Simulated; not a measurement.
**Nudged elastic band run: W9C8**

input.yaml

```yaml
crystal:
  lattice:
    - [5.7982, 0.0, 0.0]
    - [-2.8991, 5.021388, 0.0]
    - [0.0, 0.0, 15.251]
  atoms:
    - { symbol: W, position: [0.0, 0.0, 0.0655695] }
    - { symbol: C, position: [0.33332958, 0.16666965, 0.15126663] }
    - { symbol: W, position: [0.00771949, 0.00385679, 0.2499851] }
    - { symbol: C, position: [0.33333528, 0.16666342, 0.3278439] }
    - { symbol: W, position: [0.0, 0.5, 0.0655695] }
    - { symbol: C, position: [0.3312376, 0.66561944, 0.15369707] }
    - { symbol: W, position: [2.05e-06, 0.4999919, 0.25352411] }
    - { symbol: C, position: [0.333039, 0.66650955, 0.33803362] }
    - { symbol: W, position: [0.5, 0.0, 0.0655695] }
    - { symbol: C, position: [0.83438278, 0.16876509, 0.15369872] }
    - { symbol: W, position: [0.49613526, 0.0038601, 0.24998594] }
    - { symbol: C, position: [0.83348774, 0.16695838, 0.33803693] }
    - { symbol: W, position: [0.5, 0.5, 0.0655695] }
    - { symbol: C, position: [0.83438633, 0.66561346, 0.15369871] }
    - { symbol: W, position: [0.4961384, 0.49227628, 0.24998578] }
    - { symbol: C, position: [0.83348097, 0.66651713, 0.3380372] }
    - { symbol: W, position: [0.66666115, 0.83332579, 0.39881467] }
basis:
  ecutwfc: 420.0
kpoints:
  mp_grid: { grid: [4, 4, 1] }
hamiltonian:
  xc: pbe
  dispersion: d3bj
  pseudopotentials: { kind: paw, paw: { folder: soft_1 } }
scf:
  occupations: { method: fermi_dirac, width: 0.15 }
  lower_state_search: "off"
neb:
  images: 7
  f_tol: 0.05
  initial_path: idpp
  max_iterations: 37
  optimiser: fire
  constraints: [{ sites: [0, 4, 8, 12] }]
  final_atoms:
    - { symbol: W, position: [0.0, 0.0, 0.0655695] }
    - { symbol: C, position: [0.33123762, 0.16561949, 0.15369707] }
    - { symbol: W, position: [2.07e-06, -8.05e-06, 0.25352411] }
    - { symbol: C, position: [0.33303902, 0.1665096, 0.33803362] }
    - { symbol: W, position: [0.0, 0.5, 0.0655695] }
    - { symbol: C, position: [0.3333296, 0.6666697, 0.15126663] }
    - { symbol: W, position: [0.00771951, 0.50385684, 0.2499851] }
    - { symbol: C, position: [0.3333353, 0.66666347, 0.3278439] }
    - { symbol: W, position: [0.5, 0.0, 0.0655695] }
    - { symbol: C, position: [0.83438635, 0.16561351, 0.15369871] }
    - { symbol: W, position: [0.49613842, -0.00772367, 0.24998578] }
    - { symbol: C, position: [0.83348099, 0.16651718, 0.3380372] }
    - { symbol: W, position: [0.5, 0.5, 0.0655695] }
    - { symbol: C, position: [0.8343828, 0.66876514, 0.15369872] }
    - { symbol: W, position: [0.49613528, 0.50386015, 0.24998594] }
    - { symbol: C, position: [0.83348776, 0.66695843, 0.33803693] }
    - { symbol: W, position: [0.66666117, 1.33332584, 0.39881467] }
  order_check: true
```

Command:

```bash
$ dft run input.yaml --threads 4 --pin off --max-ram 10240MiB --backend cpu --events-out ev --progress --plain --runs-dir out
```

Output, in part (warnings, iteration lines):

```
NEB end point (image 0): max|allowed force component| = 1.784e-3 eV/Å (the criterion of neb.relax_end_points is 1.000e-2)
NEB end point (image 8): max|allowed force component| = 1.779e-3 eV/Å (the criterion of neb.relax_end_points is 1.000e-2)
NEB iter   1: max|band force component| = 3.516e0 eV/Å  barrier→ = 6.6543 eV  barrier← = 6.6543 eV  Δτ_max = 0.0612 Å  (129 SCF iters)
NEB iter   2: max|band force component| = 2.809e0 eV/Å  barrier→ = 6.1686 eV  barrier← = 6.1686 eV  Δτ_max = 0.1107 Å  (64 SCF iters)
NEB iter   3: max|band force component| = 3.779e0 eV/Å  barrier→ = 5.5793 eV  barrier← = 5.5793 eV  Δτ_max = 0.1653 Å  (68 SCF iters)
NEB iter   4: max|band force component| = 3.650e0 eV/Å  barrier→ = 4.6467 eV  barrier← = 4.6467 eV  Δτ_max = 0.0664 Å  (70 SCF iters)
NEB iter   5: max|band force component| = 3.593e0 eV/Å  barrier→ = 4.0734 eV  barrier← = 4.0734 eV  Δτ_max = 0.1387 Å  (63 SCF iters)
NEB iter   6: max|band force component| = 3.303e0 eV/Å  barrier→ = 3.3200 eV  barrier← = 3.3200 eV  Δτ_max = 0.0671 Å  (63 SCF iters)
NEB iter   7: max|band force component| = 3.027e0 eV/Å  barrier→ = 3.1794 eV  barrier← = 3.1794 eV  Δτ_max = 0.1258 Å  (62 SCF iters)
NEB iter   8: max|band force component| = 1.657e0 eV/Å  barrier→ = 3.0461 eV  barrier← = 3.0461 eV  Δτ_max = 0.0306 Å  (63 SCF iters)
[... lines left out ...]
NEB iter  34: max|band force component| = 2.345e-1 eV/Å  barrier→ = 2.8435 eV  barrier← = 2.8435 eV  CI = image 5  Δτ_max = 0.0076 Å  (39 SCF iters)
NEB iter  37: max|band force component| = 1.749e-1 eV/Å  barrier→ = 2.8415 eV  barrier← = 2.8415 eV  CI = image 5  Δτ_max = 0.0129 Å  (43 SCF iters)
Error: NEB band did not converge after 37 iterations: max|band force component| = 1.75e-1 eV/Å (threshold 5.0e-2); raise `neb.max_iterations` in a new run, which can start from the last band evaluated (`neb.initial_path`, with `crystal.atoms` and `neb.final_atoms` set to its first and last images), …
```

The run ended unconverged. The band didn't meet its force threshold, so its energies are provisional: the largest band force was still 0.17 eV/Å, and over the last iterations the top stayed at 2.84 eV. Limits of this set-up: coarse k mesh, thin slab, slab without dipole correction, a typed lattice constant that wasn't relaxed here.

Final band (atoms are numbered from 1 in the order of the input):

| image | path coordinate (Å) | energy (eV) | W3–W17 (Å) | C8–W17 (Å) | C4–W17 (Å) |
| --- | --- | --- | --- | --- | --- |
| 0 | 0.00 | 0.00 | 2.84 | 1.91 | 3.52 |
| 1 | 0.47 | 0.66 | 2.93 | 1.88 | 3.14 |
| 2 | 0.96 | 2.63 | 3.19 | 1.86 | 2.63 |
| 3 | 1.50 | 2.50 | 3.51 | 1.89 | 2.11 |
| 4 | 2.06 | 2.11 | 3.76 | 1.97 | 1.92 |
| 5 | 2.65 | 2.84 | 3.84 | 2.38 | 1.87 |
| 6 | 3.05 | 2.04 | 3.88 | 2.80 | 1.86 |
| 7 | 3.46 | 0.37 | 3.95 | 3.23 | 1.89 |
| 8 | 3.85 | 0.00 | 4.01 | 3.52 | 1.91 |

The run took 53 min on 4 threads of Arm Neoverse V1 (shared host), peak memory 3.2 GiB.
